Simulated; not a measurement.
# Al2O3 (R3m): cell relaxations under several functionals

Wanted for Al2O3 (R3m): cell relaxations under several functionals.

Program: an electronic-structure code through its Python package. The levels of theory stand in the script. These are calculated values, not measurements.

## 1. Starting point

The structure is trigonal, space group R3m (No. 160). Conventional cell: a = 3.002 Å, b = 3.002 Å, c = 17.300 Å, α = 90.00°, β = 90.00°, γ = 120.00°. Al (site symmetry 3m) has 6 O at 1.96 to 1.98 Å as nearest neighbours. Around Al (site symmetry 3m) lie 5 O at 1.73 to 1.96 Å. O (site symmetry 3m) has 3 Al at 1.73 Å as nearest neighbours. Around O (site symmetry 3m) lie 4 Al at 1.92 to 1.98 Å. O (site symmetry 3m) is surrounded by 4 Al at 1.96 Å.

The script holds or builds the structure itself.

## 2. The script

Contents of al2o3_lattice.py:

```python
import dft as az
import numpy as np

def edges_and_angles(cell):
    cell = np.asarray(cell)
    a, b, c = np.linalg.norm(cell, axis=1)
    cosines = cell[1] @ cell[2] / (b * c), cell[0] @ cell[2] / (a * c), cell[0] @ cell[1] / (a * b)
    return (a, b, c, *np.degrees(np.arccos(cosines)))

structure = (
    az.Lattice.from_parameters(3.001686, 3.001686, 17.300141, alpha=90, beta=90, gamma=120)
    .space_group(160)
    .atom("Al", (2 / 3, 1 / 3, 0.140395))
    .atom("Al", (0.0, 0.0, 0.30674))
    .atom("O", (2 / 3, 1 / 3, 0.305161))
    .atom("O", (1 / 3, 2 / 3, 0.084543))
    .atom("O", (0.0, 0.0, 0.193495))
    .primitive()
)

setup = (
    structure.calculation()
    .basis(510)
    .kpoints(8, 8, 8)
    .occupations("fixed")
    .scf(tolerance=1e-09)
    .relax(cell=True, force_tolerance=0.01)
)

levels = [("lda", "none"), ("blyp", "d3bj"), ("pbesol", "none")]
print("level            a       b       c    alpha   beta  gamma  V/atom  steps")
for name, dispersion in levels:
    seen = []
    run = setup.functional(name, dispersion=dispersion).session().plan()
    result = run.execute(on_event=lambda e: seen.append(e) if e["event"] == "relax_step" else None)
    cell = result.lattice.cell_ang
    label = name if dispersion == "none" else f"{name}+{dispersion}"
    print("{:13s} {:7.4f} {:7.4f} {:7.4f} {:6.2f} {:6.2f} {:6.2f}".format(label, *edges_and_angles(cell)), f"{abs(np.linalg.det(cell)) / len(result.lattice.sites):7.3f} {len(seen):5d}")
```

## 3. The input behind the calls

The package turns the script's settings into the engine's input (first run):

```yaml
crystal:
  lattice:
    a: 3.001686
    b: 3.001686
    c: 17.300141
    alpha: 90.0
    beta: 90.0
    gamma: 120.0
  space_group: 160
  atoms:
    - { symbol: Al, position: [0.6666666666666666, 0.3333333333333333, 0.140395] }
    - { symbol: Al, position: [0.0, 0.0, 0.30674] }
    - { symbol: O, position: [0.6666666666666666, 0.3333333333333333, 0.305161] }
    - { symbol: O, position: [0.3333333333333333, 0.6666666666666666, 0.084543] }
    - { symbol: O, position: [0.0, 0.0, 0.193495] }
  reduce_to_primitive: true
basis:
  ecutwfc: 510.0
kpoints:
  mp_grid:
    grid: [8, 8, 8]
hamiltonian:
  xc: lda
  dispersion: none
scf:
  convergence:
    dr2_threshold: 1.0e-09
  occupations:
    method: fixed
relax:
  f_tol: 0.01
  cell: {}
```

## 4. The run

The run is started by

```bash
> python al2o3_lattice.py
```

Output:

```text
level            a       b       c    alpha   beta  gamma  V/atom  steps
DeckWarning: relax.cell: scf.convergence.dr2_threshold = 1e-9 eV is looser than the 5e-10 eV advised for a relaxation that steers and ends on the stress (1e-10 eV for each atom of the cell: 5). What an SCF threshold leaves in a stress goes as its square root, and in the free energy as the threshold itself, and one threshold admits the most on a small cell: of the crystals measured, under no hybrid functional and no lock of the moments, on runs that ended without the residual-converged pass, on stresses that held no estimate of that error, the worst erred by over 100 MPa in a component at 1e-7 eV an atom and by under 5 at 1e-10. Set scf.convergence.dr2_threshold to 5e-10 eV or tighter. The [...]
lda            5.9720  5.9720  5.9720  28.98  28.98  28.98   8.844     5
blyp+d3bj      6.0484  6.0484  6.0484  28.83  28.83  28.83   9.098     5
pbesol         6.0313  6.0313  6.0313  28.96  28.96  28.96   9.097     5
```

(Warnings from the package without file and line, shortened.)

Wall time 75 s (1 thread of Arm Neoverse V2, shared host); peak memory 0.46 GiB.

## 5. What changed from run to run

The engine's inputs for the other runs:

Run 2, against run 1:

```diff
@@ -23,2 +23,2 @@
-  xc: lda
-  dispersion: none
+  xc: blyp
+  dispersion: d3bj
```

Run 3, against run 1:

```diff
@@ -23 +23 @@
-  xc: lda
+  xc: pbesol
```

## 6. Run by run

One row for each of the 3 runs:

| run | functional | dispersion | energy (eV/atom) | final volume (Å³/atom) | gap on the mesh (eV) | SCF cycles in all | CPU time (s) |
| --- | --- | --- | --- | --- | --- | --- | --- |
| 1 | lda | none | -539.8751 | 8.84 | 4.36 | 32 | 25 |
| 2 | blyp | d3bj | -559.9083 | 9.10 | 4.49 | 31 | 24 |
| 3 | pbesol | none | -547.7804 | 9.10 | 4.07 | 32 | 25 |

Totals under unlike functionals or potentials can't be compared directly.

## 7. How the relaxation of run 1 went

The steps of the relaxation:

```csv
step,energy from step 1 (eV/cell),largest force component (eV/Å),pressure (GPa),volume (Å³)
1,0.0000,0.0189,-3.89,45.00
2,-0.0070,0.0310,-2.15,44.64
3,-0.0100,0.0170,0.08,44.20
4,-0.0100,0.0071,0.00,44.22
5,-0.0099,0.0071,0.00,44.22
```

Step 1 is the start. Step 5 repeats the geometry before it on a plane-wave basis chosen anew for that cell, so its energy need not be comparable with the rows above.

Lengths and angles in the start's conventional setting:

|  | before | after | change |
| --- | --- | --- | --- |
| a (Å) | 3.002 | 2.988 | -0.4 % |
| b (Å) | 3.002 | 2.988 | -0.4 % |
| c (Å) | 17.300 | 17.152 | -0.9 % |
| volume (Å³/atom) | 9.00 | 8.84 | -1.7 % |
| shortest distance (Å) | 1.733 | 1.726 | -0.4 % |
| space group (0.01 Å) | R3m | R3m | same |

The run keeps the 6 symmetry operations of the start, so it could not have lowered the symmetry.

## 8. Path of the relaxation of run 3

Step by step:

| step | E - E(step 1) (eV/cell) | largest force component (eV/Å) | pressure (GPa) | volume (Å³) |
| --- | --- | --- | --- | --- |
| 1 | 0.0000 | 0.0621 | 2.55 | 45.00 |
| 2 | -0.0029 | 0.0458 | 1.44 | 45.21 |
| 3 | -0.0043 | 0.0030 | 0.01 | 45.48 |
| 4 | -0.0043 | 0.0017 | 0.00 | 45.48 |
| 5 | -0.0043 | 0.0017 | -0.01 | 45.48 |

Step 1 is the start. Step 5 repeats the geometry before it on a plane-wave basis chosen anew for that cell, so its energy need not be comparable with the rows above.

Lengths and angles in the start's conventional setting:

|  | before | after | change |
| --- | --- | --- | --- |
| a (Å) | 3.002 | 3.016 | +0.5 % |
| b (Å) | 3.002 | 3.016 | +0.5 % |
| c (Å) | 17.300 | 17.324 | +0.1 % |
| volume (Å³/atom) | 9.00 | 9.10 | +1.1 % |
| shortest distance (Å) | 1.733 | 1.741 | +0.5 % |
| space group (0.01 Å) | R3m | R3m | same |

Forces and stress were held to the start's 6 operations: a distortion of lower symmetry was not tested.

## 9. Summary of results

| quantity | value |
| --- | --- |
| runs compared | 3 |
| relaxed volume | 8.84 (lda) to 9.10 Å³/atom (blyp d3bj) |
| gap on the mesh | 4.07 (pbesol) to 4.49 eV (blyp) |

What this shows: From smallest to largest: LDA (8.84 Å³ an atom, -1.7 % against the start), PBEsol (9.10 Å³ an atom, +1.1 % against the start) and BLYP+D3BJ (9.10 Å³ an atom, +1.1 % against the start). The spread is 2.9 % in volume. In run 1, the volume shrank by 1.7 % over 3 moves, and the space group stayed R3m. In run 3, the volume grew by 1.1 % over 3 moves, and the space group stayed R3m. This cell is a computed structure, which may not be the phase found in nature.
